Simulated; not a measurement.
# La3Ga (Pm-3m): convergence with scf exx energy threshold

Aim: find how far scf exx energy threshold must go before the results for La3Ga settle, at PBE0. This setting moves, with any that are tied to it; all else stays.

All numbers are computed with an electronic-structure code; they aren't measurements. Logs are shortened: lines on timing, memory, paths and dates and some standing lists are left out, and cuts for length are marked.

## (1) The crystal as given

Symmetry: Pm-3m, No. 221, cubic system. Conventional cell: a = 4.931 Å, b = 4.931 Å, c = 4.931 Å, α = 90.00°, β = 90.00°, γ = 90.00°. Around La (site symmetry 4/mmm) lie 8 La at 3.49 Å and 4 Ga at 3.49 Å. Ga (site symmetry m-3m) is surrounded by 12 La at 3.49 Å.

The cell comes from a database or a generator and needn't be the stable form of this composition.

## (2) With scf exx energy threshold 0.01

input.yaml

```yaml
crystal:
  lattice:
    - [4.93068257, 0.0, 0.0]
    - [0.0, 4.93068257, 0.0]
    - [0.0, 0.0, 4.93068257]
  atoms:
    - { symbol: La, position: [0.5, 0.0, 0.5] }
    - { symbol: La, position: [0.5, 0.5, 0.0] }
    - { symbol: La, position: [0.0, 0.5, 0.5] }
    - { symbol: Ga, position: [0.0, 0.0, 0.0] }
hamiltonian:
  xc: pbe0
  pseudopotentials: { kind: paw }
kpoints:
  mp_grid: { grid: [3, 3, 3] }
scf:
  occupations: { method: methfessel_paxton, width: 0.05 }
  exx: { energy_threshold: 0.01 }
output:
  forces: true
  stress: true
  eigenvalues: true
```

Potentials or basis: built-in PAW.

Run with:

```console
> dft run input.yaml --threads 2 --pin off --max-ram 5632MiB --backend cpu --events-out ev --progress --plain --runs-dir out
```

Wall time 26 s (2 threads of Arm Neoverse V2, shared host); peak memory 0.96 GiB.

What came out:

```yaml
Free_energy: -22544.4120 eV
Pressure: 0.9 GPa
Band_gap_on_the_k_mesh: none (metal or under the smearing width)
```

## (3) With scf exx energy threshold 0.001

input.yaml, as its differences from that of step 2:

```diff
@@ -17,3 +17,3 @@
   occupations: { method: methfessel_paxton, width: 0.05 }
-  exx: { energy_threshold: 0.01 }
+  exx: { energy_threshold: 0.001 }
 output:
```

Potentials or basis: built-in PAW.

Run with:

```console
> dft run input.yaml --threads 2 --pin off --max-ram 5632MiB --backend cpu --events-out ev --progress --plain --runs-dir out
```

Wall time 26 s (2 threads of Arm Neoverse V2, shared host); peak memory 0.96 GiB.

Results:

```
Free energy            : -22544.4120 eV
Pressure               : 0.9 GPa
Band gap on the k mesh : none (metal or under the smearing width)
```

## (4) With scf exx energy threshold 0.0001

input.yaml, as its differences from that of step 3:

```diff
@@ -17,3 +17,3 @@
   occupations: { method: methfessel_paxton, width: 0.05 }
-  exx: { energy_threshold: 0.001 }
+  exx: { energy_threshold: 0.0001 }
 output:
```

Run with:

```console
> dft run input.yaml --threads 2 --pin off --max-ram 5632MiB --backend cpu --events-out ev --progress --plain --runs-dir out
```

Run time: 27 s. Hardware: 2 threads of Arm Neoverse V2, shared host; peak memory 0.96 GiB.

Results:

```yaml
Free_energy: -22544.4120 eV
Pressure: 0.9 GPa
Band_gap_on_the_k_mesh: none (metal or under the smearing width)
```

## (5) With scf exx energy threshold 1e-05

input.yaml, as its differences from that of step 4:

```diff
@@ -17,3 +17,3 @@
   occupations: { method: methfessel_paxton, width: 0.05 }
-  exx: { energy_threshold: 0.0001 }
+  exx: { energy_threshold: 1.0e-05 }
 output:
```

Run with:

```console
> dft run input.yaml --threads 2 --pin off --max-ram 5632MiB --backend cpu --events-out ev --progress --plain --runs-dir out
```

Run time: 28 s. Hardware: 2 threads of Arm Neoverse V2, shared host; peak memory 0.95 GiB.

The run converged. Its results:

```
Free energy            : -22544.4120 eV
Pressure               : 0.9 GPa
Band gap on the k mesh : none (metal or under the smearing width)
```

## (6) With scf exx energy threshold 1e-06

input.yaml, as its differences from that of step 5:

```diff
@@ -17,3 +17,3 @@
   occupations: { method: methfessel_paxton, width: 0.05 }
-  exx: { energy_threshold: 1.0e-05 }
+  exx: { energy_threshold: 1.0e-06 }
 output:
```

Potentials or basis: built-in PAW.

Run with:

```console
> dft run input.yaml --threads 2 --pin off --max-ram 5632MiB --backend cpu --events-out ev --progress --plain --runs-dir out
```

Wall time 30 s (2 threads of Arm Neoverse V2, shared host); peak memory 0.95 GiB.

Results (log left out):

```yaml
Free_energy: -22544.4120 eV
Pressure: 0.9 GPa
Band_gap_on_the_k_mesh: none (metal or under the smearing width)
```

## (7) With scf exx energy threshold 1e-07

input.yaml, as its differences from that of step 6:

```diff
@@ -17,3 +17,3 @@
   occupations: { method: methfessel_paxton, width: 0.05 }
-  exx: { energy_threshold: 1.0e-06 }
+  exx: { energy_threshold: 1.0e-07 }
 output:
```

Potentials or basis: built-in PAW.

Run with:

```console
> dft run input.yaml --threads 2 --pin off --max-ram 5632MiB --backend cpu --events-out ev --progress --plain --runs-dir out
```

Output:

```text
Warning: output.stress: scf.convergence.dr2_threshold = 1e-7 eV (the SCF's general default) is looser than the 4e-10 eV advised for a printed stress (1e-10 eV for each atom of the cell: 4). What an SCF threshold leaves in a stress goes as its square root, and in the free energy as the threshold itself, and one threshold admits the most on a small cell: of the crystals measured, under no hybrid functional and no lock of the moments, on runs that ended without the residual-converged pass, on stresses that held no estimate of that error, the worst erred by over 100 MPa in a component at 1e-7 eV an atom and by under 5 at 1e-10. Set scf.convergence.dr2_threshold to 4e-10 eV or tighter. The threshold is an SCF's pass mark: one that does not reach it within its budget of iterations ends unconverged, or closes short of it on a stop that the run arms, and scf.convergence.dr2_threshold's page says what that costs each kind of run
Warning: output.stress: scf.exx.energy_threshold = 1e-7 eV is looser than the 4e-8 eV advised for a stress under a hybrid functional (1e-8 eV for each atom of the cell: 4). Every SCF of the exchange loop can meet its threshold on dr2 while the loop round them stops early: no threshold on dr2 bounds what that leaves in the stress. Set scf.exx.energy_threshold to 4e-8 eV or tighter. The threshold is the loop's pass mark: a loop that does not reach it within its budget of cycles ends unconverged, and scf.exx.energy_threshold's page has the law
Warning: RAYON_NUM_THREADS=2 ignored (pool sized by the plan → 2); use --threads N
Engine: dft, aarch64-unknown-linux-gnu
Pseudopotentials: kind: paw
Pseudopotential: La, paw, valence charge 11, recommended cutoff 420 eV (normal), La.paw
Pseudopotential: Ga, paw, valence charge 13, recommended cutoff 420 eV (normal), Ga.paw
Functional definition: PBE0
  parameter a = 0.25
  parameter kappa = 0.804
  parameter beta = 0.06672455060314922
  exchange = (1 - a)*pbe_x(kappa = kappa, mu = beta*pi^2/3) + a*exact_x
  correlation = pbe_c(beta = beta)
Crystal: 4 atoms, lattice volume = 119.873 Å³
Basis set: ecut = 420 eV, 2325 PW (Γ), exchange–correlation on 72×72×72 points (8 copies of the dense FFT grid, shifted against one another)
Bands: 28, of which v1, the nominal top of the filled ones, is band 23 counted from 1 (22 counted from 0)
Symmetry: 48 space group operations
Space group: Pm-3m (ITA 221), of the structure as read, at distance tolerance 4.9e-5 Å
k-points: 4 of 27
Non-local potential: La, projectors of the file, l = 0: 3, l = 1: 2, l = 2: 2, l = 3: 3
Non-local potential: Ga, projectors of the file, l = 0: 2, l = 1: 2, l = 2: 3, l = 3: 1
PAW form: soft (Blöchl's): semilocal exchange-correlation on the pseudo side does not see the compensation charge
PAW frozen core: La, regenerated for the run's functional, and the local potential with it (the file was generated under x = pbe(κ = 0.804, μ = 0.2195149727645171), c = pbe(β = 0.06672455060314922))
PAW frozen core: Ga, regenerated for the run's functional, and the local potential with it (the file was generated under x = pbe(κ = 0.804, μ = 0.2195149727645171), c = pbe(β = 0.06672455060314922))
PAW one-centre angular grid: La, 590 points (default); XC on 64 Gauss nodes
PAW one-centre angular grid: Ga, 590 points (default); XC on 64 Gauss nodes
Initial density: superposition of atomic densities (neutral atoms: chi_scale 0, normalization atom), corrected by the library's trained network
Initial wavefunctions: pseudopotential atomic-orbital guess
Functional: x = pbe(κ = 0.804, μ = 0.2195149727645171), c = pbe(β = 0.06672455060314922), warm-up for x = 0.75 pbe(κ = 0.804, μ = 0.2195149727645171) + 0.25 exact, c = pbe(β = 0.06672455060314922)
SCF iter   1: F=—  HF=-22534.186459 eV  |F-HF|=—  |Δ(HF+E_count)|=         —  Δρ=3.28e-3  dr2=2.10e-2  ethr=1.77e-3  ⟨swp⟩=5.8  Hψ=600  notcnv=0
preconditioner: auto → none  [insulator: Δε(μ)=0.046 eV  Ē_g=12.259 eV  σ=0.050 eV  W_gap=0.69  n_scr=26 (ndim 8)  ℏωp=21.4 eV  f_vac=0.000  D(μ)=28.18/eV (n_scr^D=586)]
SCF iter   2: F=—  HF=-22534.192537 eV  |F-HF|=—  |Δ(HF+E_count)|=   6.08e-3  S|Δr|=    0.00e0  Δρ=1.33e-3  dr2=2.12e-3  ethr=4.56e-5  ⟨swp⟩=8.5  Hψ=400  notcnv=0  defer=1
SCF iter   3: F=—  HF=-22534.192852 eV  |F-HF|=—  |Δ(HF+E_count)|=   3.15e-4  S|Δr|=    0.00e0  Δρ=5.01e-4  dr2=3.45e-4  ethr=4.60e-6  ⟨swp⟩=5.0  Hψ=279  notcnv=0  defer=1
iter 4 solved again at ethr=2.84e-8 eV; its pass at ethr=7.49e-7 eV (dr2=1.30e-5 eV) is discarded
SCF iter   4: F=—  HF=-22534.192958 eV  |F-HF|=—  |Δ(HF+E_count)|=   1.06e-4  S|Δr|=    0.00e0  Δρ=1.56e-4  dr2=1.53e-5  ethr=2.84e-8  ⟨swp⟩=6.0  Hψ=705  notcnv=0
eigensolver tolerance schedule calibrated: the retry pair's looser diagonalisation under-reported the residual by θ = 0.15 (0.11/decade); ethr = c·dr2/N_el runs at the constant in force after the calibration composes with the one it found (an armed cap, an earlier calibration), c = 9.0e-2
[... 63 lines left out ...]
Mixer restart at iter 7: flushing history
SCF iter   8: F=—  HF=-22544.411992 eV  |F-HF|=—  |Δ(HF+E_count)|=   5.35e-8  S|Δr|=    0.00e0  Δρ=1.63e-6  dr2=1.72e-8  ethr=1.00e-12  ⟨swp⟩=5.8  Hψ=374  notcnv=0
SCF iter   9: F=—  HF=-22544.411992 eV  |F-HF|=—  |Δ(HF+E_count)|=   8.43e-9  S|Δr|=    0.00e0  Δρ=1.14e-6  dr2=6.57e-9  ethr=1.00e-12  ⟨swp⟩=6.5  Hψ=466  notcnv=0
SCF iter  10: F=—  HF=-22544.411992 eV  |F-HF|=—  |Δ(HF+E_count)|=  3.24e-10  S|Δr|=    0.00e0  Δρ=5.88e-7  dr2=1.73e-9  ethr=1.00e-12  ⟨swp⟩=5.0  Hψ=404  notcnv=0
SCF iter  11: F=—  HF=-22544.411992 eV  |F-HF|=—  |Δ(HF+E_count)|=  2.91e-11  S|Δr|=    0.00e0  Δρ=2.89e-7  dr2=3.98e-10  ethr=1.00e-12  ⟨swp⟩=4.8  Hψ=295  notcnv=0
SCF iter  12: F=—  HF=-22544.411992 eV  |F-HF|=—  |Δ(HF+E_count)|=  3.64e-11  S|Δr|=    0.00e0  Δρ=8.71e-8  dr2=2.61e-11  ethr=1.00e-12  ⟨swp⟩=4.0  Hψ=240  notcnv=0
SCF iter  13: F=—  HF=-22544.411992 eV  |F-HF|=—  |Δ(HF+E_count)|=  1.46e-11  S|Δr|=    0.00e0  Δρ=1.76e-8  dr2=1.25e-12  ethr=1.00e-12  ⟨swp⟩=3.2  Hψ=213  notcnv=0
SCF iter  14: F=-22544.411992 eV  HF=-22544.411992 eV  |F-HF|=7.28e-12  |Δ(HF+E_count)|=    0.00e0  S|Δr|=    0.00e0  Δρ=5.57e-9  dr2=6.97e-14  ethr=1.00e-12  ⟨swp⟩=2.0  Hψ=207  notcnv=0
SCF 6 converged in 14 iterations: F = -22544.411992 eV  dr2 = 6.97e-14
  Residual-converged pass: ⟨swp⟩=5.0  Hψ=434  notcnv=0  max |occ|·‖R‖ = 1.0e-8 eV (tolerance 1.0e-8 eV)  dr2=2.24e-12  dr2_onsite=3.38e-13  max |Δocc| = 1.4e-13
hybrid outer 5: dexx = +3.094e-6 eV, tail = 2.04e-9 eV, Δε = 1.63e-3 eV (about 3.84e-4 eV left of the loop's levels)
hybrid SCF converged: 5 outer / 38 inner (+9 warm-up), last move |dexx| = 3.09e-6 eV, tail = 2.04e-9 eV
Stability not checked: this state was not tested for a lower state beside it, because the functional holds exact exchange (a hybrid, or Hartree-Fock), whose exchange loop this test does not read (fock_operator; see scf.lower_state_search)
Free energy (F): -22544.411992 eV
Frozen-core exchange: fock
Harris-Foulkes:  -22544.411992 eV  (|F-HF|=7.28e-12)
Internal energy: -22544.411002 eV  (E = F + TS)
E sigma→0 (E₀):  -22544.411745 eV
Entropy (-TS):   -0.000990 eV (-0.248 meV/atom)
Fermi energy:    12.132359 eV
--- Per-component energies (eV) ---
  E_band       = -207.051493
  E_kinetic    = 696.074413
  E_local      = -2904.972777  (includes V_loc(G=0)·N_el)
  E_nonlocal   = 702.257530
  E_hartree    = 1247.066749
  E_xc         = -378.830237
  E_vxc        = -390.125377  (∫ρ·V_xc dr)
  E_exx        = -130.598834  (= α·E_x^exact, valence–valence)
  E_paw        = -18223.487987  (= ΣΔE_a)
  E_vpaw       = -543.220975  (= ΣTr[D̂ρ^β])
  E_aug_tail   = -0.000101  (compensation charges beyond the density's cutoff)
  E_ewald      = -3551.454480
  E_core_change = -0.465277  (= ΣΔE_core)
  E_smearing   = -0.000990  (= −TS)
  E_closure    = -0.000001  (closes the sum)
  Σ components = -22544.411992   (vs F -22544.411992, Δ=0.00e0)
--- Forces (eV/Å), atoms counted from 1 ---
  atom   1  La     0.00000000    -0.00000000     0.00000000
  atom   2  La     0.00000000     0.00000000    -0.00000000
  atom   3  La     0.00000000     0.00000000    -0.00000000
  atom   4  Ga    -0.00000000     0.00000000     0.00000000
  max |Σ_I F_I| component: 1.81e-29 eV/Å
--- Stress (GPa, compression-positive) ---
        0.863196       0.000000       0.000000
        0.000000       0.863196       0.000000
        0.000000       0.000000       0.863196
  P = ⅓ Tr σ = 0.8632 GPa (8.632 kbar)
--- Band table (eV) ---
  k-point 0: bands = ["-24.3113", "-23.8303", "-23.8303", "-7.6124", "-7.6124", "-7.6124", "-6.3875", "-6.3875", "-6.3875", "-5.8495", "-5.8495", "-5.8495", "-5.6156", "-5.6156", "-5.6156", "-5.6138", "-5.6138", "4.2497", "7.8103", "10.2430", "10.2430", "10.3499", "10.3499", "10.3499", "13.2112", "13.2112", "13.2112", "15.3975"]
  k-point 1: bands = ["-24.2121", "-23.9346", "-23.8284", "-7.4118", "-7.4118", "-7.2697", "-6.5334", "-6.5334", "-6.4715", "-6.4137", "-6.0014", "-6.0014", "-5.6155", "-5.6106", "-5.5876", "-5.5828", "-5.5828", "5.0641", "8.9487", "9.0915", "10.5651", "10.5651", "10.7991", "11.5240", "13.3771", "13.3771", "13.4039", "14.0908"]
  k-point 2: bands = ["-24.1280", "-23.9510", "-23.8946", "-7.6094", "-7.1931", "-7.1707", "-6.8423", "-6.5733", "-6.5530", "-6.2822", "-6.1050", "-5.8922", "-5.6083", "-5.5916", "-5.5884", "-5.5882", "-5.5864", "5.4400", "9.4741", "9.9739", "9.9893", "10.0999", "11.6851", "12.4795", "12.7736", "13.0160", "14.3218", "14.6518"]
  k-point 3: bands = ["-24.0707", "-23.9483", "-23.9483", "-8.0369", "-7.2441", "-7.2330", "-7.2330", "-6.3289", "-6.3289", "-5.9480", "-5.8940", "-5.8940", "-5.6104", "-5.6104", "-5.6067", "-5.5764", "-5.5764", "5.1420", "9.2632", "10.5883", "10.7507", "10.7507", "12.1644", "12.1644", "13.3797", "13.3797", "13.5486", "14.7180"]
```

It took 29 s on 2 threads of Arm Neoverse V2, shared host; peak memory 0.95 GiB.

Results:

```
Free energy            : -22544.4120 eV
Pressure               : 0.9 GPa
Band gap on the k mesh : none (metal or under the smearing width)
```

## (8) Result

```
scf exx energy threshold  energy less the tightest run, at zero smearing (meV/atom)  SCF cycles  CPU time (s)  peak memory (GiB)
                    0.01                                                       0.00          37            49               0.96
                   0.001                                                       0.00          38            50               0.96
                  0.0001                                                       0.00          37            52               0.96
                   1e-05                                                       0.00          41            53               0.95
                   1e-06                                                       0.00          47            58               0.95
                   1e-07                                                       0.00          47            55               0.95
```

Against the tightest run, the energy stays within 1 meV/atom from 0.01 on. The tightest run that finished is the yardstick and may itself not be fully converged.

Caveats: all runs use coarse meshes; the magnetic or orbital state may not be the lowest; the PAW data sets come from PBE, with cores solved anew for the run's functional, which leaves a small shift of forces and pressure; the thresholds are loose for stress.
